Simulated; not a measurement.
# C₉H₁₂S: single points with varied inputs, part 2 of 2

Gaussian basis; the settings change from run to run. The steps go on from the part before.

### Step 8. BHLYP/cc-pVDZ

This run has coordinates scaled by 1.05, D3(BJ) dispersion.

The input, in.yaml:

```yaml
crystal:
  periodic: [false, false, false]
  atoms:
    - {symbol: C, position_ang: [0.075944, -2.500266, -0.010607]}
    - {symbol: C, position_ang: [-0.502080, -2.143875, -1.451722]}
    - {symbol: S, position_ang: [0.589250, -0.985785, -2.491770]}
    - {symbol: C, position_ang: [-0.077917, 0.725064, -1.990495]}
    - {symbol: C, position_ang: [0.050424, 1.061344, -0.461045]}
    - {symbol: C, position_ang: [-1.141202, 1.173827, 0.372964]}
    - {symbol: C, position_ang: [-1.029797, 1.442985, 1.801290]}
    - {symbol: C, position_ang: [0.280246, 1.610824, 2.409848]}
    - {symbol: C, position_ang: [1.477631, 1.511158, 1.581928]}
    - {symbol: C, position_ang: [1.362502, 1.236411, 0.160354]}
    - {symbol: H, position_ang: [1.116845, -2.971959, -0.098820]}
    - {symbol: H, position_ang: [0.164617, -1.569841, 0.649785]}
    - {symbol: H, position_ang: [-0.613942, -3.251586, 0.518637]}
    - {symbol: H, position_ang: [-1.547537, -1.674388, -1.381822]}
    - {symbol: H, position_ang: [-0.611197, -3.093338, -2.086829]}
    - {symbol: H, position_ang: [0.538872, 1.456296, -2.624842]}
    - {symbol: H, position_ang: [-1.170007, 0.812379, -2.330689]}
    - {symbol: H, position_ang: [-2.169576, 1.043527, -0.100696]}
    - {symbol: H, position_ang: [-1.970255, 1.521151, 2.437844]}
    - {symbol: H, position_ang: [0.371558, 1.820360, 3.524697]}
    - {symbol: H, position_ang: [2.506241, 1.644932, 2.050883]}
    - {symbol: H, position_ang: [2.299371, 1.130779, -0.478905]}
basis:
  gaussian: {orbitals: cc-pVDZ}
hamiltonian: {xc: {name: BHLYP}, dispersion: d3bj}
output: {forces: true}
```

On the command line:

```
$ dft run in.yaml --threads 5 --pin off --events-out ev --progress --plain --max-ram 66560MiB --backend cpu
```

What it wrote, cut to the lines that bear on the results:

```text
Functional definition: BHLYP
  name "BHLYP"
  cite "Becke, J. Chem. Phys. 98, 1372 (1993) doi:10.1063/1.464304"
  cite "Becke, Phys. Rev. A 38, 3098 (1988) doi:10.1103/PhysRevA.38.3098"
  cite "Lee, Yang & Parr, Phys. Rev. B 37, 785 (1988) doi:10.1103/PhysRevB.37.785"
[...]
1896 factors; integrals over basis functions are off by at most 1.3e-3 eV
[...]
mean field -20357.21105664 eV, -748.1137077182 hartree, gradient 3.3e-5 eV, S^2 0.000000; 0 other end points of the search recorded, 0 dependent functions left out
[...]
reference -20357.21127982 eV, -748.1137159201 hartree; 41, 41 occupied and 163, 163 virtual orbitals, 1896 factors
Total energy: -20358.07909072 eV, -748.1456073823 hartree
Atom 0 at     0.075944    -2.500266    -0.010607 Å, force     0.050733     0.111365    -0.111052 eV/Å
[...]
Atom 12 at    -0.613942    -3.251586     0.518637 Å, force     0.934372     1.067103    -0.829589 eV/Å
Atom 13 at    -1.547537    -1.674388    -1.381822 Å, force     1.561655    -0.621100    -0.057919 eV/Å
Atom 14 at    -0.611197    -3.093338    -2.086829 Å, force     0.236653     1.389494     0.916142 eV/Å
Atom 15 at     0.538872     1.456296    -2.624842 Å, force    -0.858345    -1.104018     0.969113 eV/Å
Atom 16 at    -1.170007     0.812379    -2.330689 Å, force     1.603333    -0.177617     0.563783 eV/Å
Atom 17 at    -2.169576     1.043527    -0.100696 Å, force     1.610702     0.199565     0.746971 eV/Å
Atom 18 at    -1.970255     1.521151     2.437844 Å, force     1.469627    -0.121499    -0.998342 eV/Å
Atom 19 at     0.371558     1.820360     3.524697 Å, force    -0.142451    -0.326990    -1.743519 eV/Å
Atom 20 at     2.506241     1.644932     2.050883 Å, force    -1.608074    -0.212632    -0.734731 eV/Å
Atom 21 at     2.299371     1.130779    -0.478905 Å, force    -1.476341     0.164528     1.004461 eV/Å
Dipole moment:    -0.200887     0.056330     0.238805 e Å
```

Wall time 4.8 s (5 threads of AMD EPYC 7R13, shared host).

Largest force 1.793 eV/Å, dipole 1.52 D.

### Step 9. CCSD/def2-mTZVPP

This run has atoms shaken by 0.15 Å.

The input, in.yaml:

```yaml
crystal:
  periodic: [false, false, false]
  atoms:
    - {symbol: C, position_ang: [-0.041894, -2.367330, -0.026477]}
    - {symbol: C, position_ang: [-0.183495, -2.181412, -1.113836]}
    - {symbol: S, position_ang: [0.643021, -0.860391, -2.382406]}
    - {symbol: C, position_ang: [-0.236692, 0.553831, -1.743419]}
    - {symbol: C, position_ang: [0.239053, 0.897906, -0.266190]}
    - {symbol: C, position_ang: [-1.171026, 1.152761, 0.193697]}
    - {symbol: C, position_ang: [-1.140821, 1.273509, 1.554758]}
    - {symbol: C, position_ang: [0.236461, 1.445603, 2.344066]}
    - {symbol: C, position_ang: [1.508710, 1.682418, 1.454817]}
    - {symbol: C, position_ang: [1.315648, 1.190234, 0.257136]}
    - {symbol: H, position_ang: [1.348186, -2.964704, -0.240536]}
    - {symbol: H, position_ang: [0.137463, -1.710593, 0.664368]}
    - {symbol: H, position_ang: [-0.702762, -2.915339, 0.436895]}
    - {symbol: H, position_ang: [-1.594238, -1.550593, -1.263753]}
    - {symbol: H, position_ang: [-0.670647, -2.934917, -1.939305]}
    - {symbol: H, position_ang: [0.571720, 1.091521, -2.278538]}
    - {symbol: H, position_ang: [-1.022938, 0.621242, -2.182496]}
    - {symbol: H, position_ang: [-2.010416, 1.093518, 0.037443]}
    - {symbol: H, position_ang: [-1.775302, 1.680948, 2.175494]}
    - {symbol: H, position_ang: [0.616415, 1.741422, 3.291220]}
    - {symbol: H, position_ang: [2.766496, 1.371848, 2.145148]}
    - {symbol: H, position_ang: [1.858953, 1.129371, -0.364000]}
basis:
  gaussian: {orbitals: def2-mTZVPP}
hamiltonian: {xc: {name: HF}}
correlation: {method: ccsd}
```

On the command line:

```
$ dft run in.yaml --threads 5 --pin off --events-out ev --progress --plain --max-ram 66560MiB --backend cuda --devices 0, --max-vram 37GiB
```

What it wrote, cut to the lines that bear on the results:

```text
Functional definition: HF
  name "HF"
  cite "Fock, Z. Phys. 61, 126 (1930) doi:10.1007/BF01340294"
  parent pbe
[...]
2381 factors; integrals over basis functions are off by at most 1.3e-3 eV
[...]
mean field -20260.51079382 eV, -744.5600386054 hartree, gradient 3.5e-6 eV, S^2 0.000000; 0 other end points of the search recorded, 0 dependent functions left out; unrestricted orbitals would lower it
14 core orbitals not correlated: weight in the atoms' cores, before any rotation towards them, 1.000 or more for the frozen orbitals, at most 0.000 for the correlated occupied ones
reference -20260.51079382 eV, -744.5600386054 hartree; 27, 27 occupied and 217, 217 virtual orbitals, 2381 factors
second order -40.22998045 eV of doubles, -0.00000000 eV of singles
cycle   1  -40.42503239 eV  change   -2.0e-1 eV  update   1.8e-1
[...]
cycle  10  -42.15268472 eV  change    1.7e-5 eV  update   6.2e-5
Total energy: -20302.66347854 eV, -746.1091211968 hartree
```

It took 10 s on 1 × H100 (card shared with other runs) with 5 threads of AMD EPYC 7R13, shared host; peak host memory 1.2 GiB.

T1 0.014.

### Step 10. PBE0/aug-pcseg-2

This run has multiplicity 3, density fitting with def2-universal-jkfit, finite nuclei, high accuracy, the search for lower states set to full.

The input, in.yaml:

```yaml
crystal:
  periodic: [false, false, false]
  atoms:
    - {symbol: C, position_ang: [0.072327, -2.381206, -0.010102]}
    - {symbol: C, position_ang: [-0.478171, -2.041786, -1.382592]}
    - {symbol: S, position_ang: [0.561191, -0.938843, -2.373114]}
    - {symbol: C, position_ang: [-0.074206, 0.690537, -1.895710]}
    - {symbol: C, position_ang: [0.048023, 1.010804, -0.439091]}
    - {symbol: C, position_ang: [-1.086859, 1.117930, 0.355204]}
    - {symbol: C, position_ang: [-0.980759, 1.374271, 1.715514]}
    - {symbol: C, position_ang: [0.266900, 1.534118, 2.295093]}
    - {symbol: C, position_ang: [1.407268, 1.439198, 1.506598]}
    - {symbol: C, position_ang: [1.297621, 1.177534, 0.152718]}
    - {symbol: H, position_ang: [1.063662, -2.830438, -0.094114]}
    - {symbol: H, position_ang: [0.156778, -1.495087, 0.618843]}
    - {symbol: H, position_ang: [-0.584707, -3.096749, 0.493940]}
    - {symbol: H, position_ang: [-1.473845, -1.594655, -1.316021]}
    - {symbol: H, position_ang: [-0.582092, -2.946036, -1.987456]}
    - {symbol: H, position_ang: [0.513211, 1.386948, -2.499849]}
    - {symbol: H, position_ang: [-1.114292, 0.773694, -2.219704]}
    - {symbol: H, position_ang: [-2.066263, 0.993835, -0.095901]}
    - {symbol: H, position_ang: [-1.876434, 1.448715, 2.321756]}
    - {symbol: H, position_ang: [0.353865, 1.733676, 3.356854]}
    - {symbol: H, position_ang: [2.386896, 1.566602, 1.953221]}
    - {symbol: H, position_ang: [2.189878, 1.076932, -0.456100]}
basis:
  gaussian: {orbitals: aug-pcseg-2, fitting: {mean_field: def2-universal-jkfit}, nuclear_model: gaussian}
magnetization: {spin_polarized: true, initial_magnetization: 2}
hamiltonian: {xc: {name: PBE0}}
accuracy: high
scf: {lower_state_search: full}
```

Launched as before.

What it wrote, cut to the lines that bear on the results:

```text
Functional definition: PBE0
  name "PBE0"
  cite "Adamo & Barone, J. Chem. Phys. 110, 6158 (1999) doi:10.1063/1.478522"
  cite "Perdew, Burke & Ernzerhof, Phys. Rev. Lett. 77, 3865 (1996) doi:10.1103/PhysRevLett.77.3865"
  parent pbe
[...]
1019 factors; integrals over basis functions are off by at most 1.0e0 eV
[...]
mean field -20348.83035891 eV, -747.8057227572 hartree, gradient 6.3e-8 eV, S^2 2.052296; 10 other end points of the search recorded, 5 dependent functions left out
reference -20348.83036797 eV, -747.8057230904 hartree; 42, 40 occupied and 693, 695 virtual orbitals, 1019 factors
Total energy: -20348.83036797 eV, -747.8057230904 hartree
```

Wall time 44 s (1 × H100 (card shared with other runs) with 5 threads of AMD EPYC 7R13, shared host); peak host memory 1.6 GiB.

⟨S²⟩ 2.052.

### Step 11. All runs side by side

```csv
level,charge,multiplicity,geometry,functions,energy (eV),time
rPW86-PBE/cc-pVTZ-DK,0,1,shaken,472,-20417.125,11 s
PBEsol/aug-cc-pVTZ,0,1,relaxed,740,-20292.142,16 s
BLYP/6-31G,0,1,relaxed,118,-20355.564,1.6 s
PBEsol/cc-pVTZ,0,1,relaxed,472,-20292.358,18 s
HSE06/aug-cc-pVDZ,0,3,scaled,342,-20343.183,38 s
RPBE/def2-mTZVPP,-1,2,shaken,258,-20341.581,8 s
BHLYP/cc-pVDZ,0,1,scaled,204,-20358.079,4.8 s
CCSD/def2-mTZVPP,0,1,shaken,258,-20302.663,10 s
PBE0/aug-pcseg-2,0,3,relaxed,740,-20348.830,44 s
```

### Step 12. What came out

This closing draws on all 2 parts.

| quantity | value |
| --- | --- |
| runs | 9 |
| quickest | BLYP/6-31G, 1.6 s |
| slowest | PBE0/aug-pcseg-2, 44 s |
| spread of total energies, same state and geometry | 63.4 eV |

PBE0/aug-pcseg-2 took 27 times as long as BLYP/6-31G. The jobs differ in tasks and options as well as level. Total energies at one charge and spin differ by 63 eV between levels, so only differences within one level mean anything. At the PBE0-D4/def2-TZVP geometry and in the same state, runs without warnings or point charges leave forces up to 0.36 eV/Å (PBEsol/cc-pVTZ), against 29.5 eV/Å where the atoms were moved.
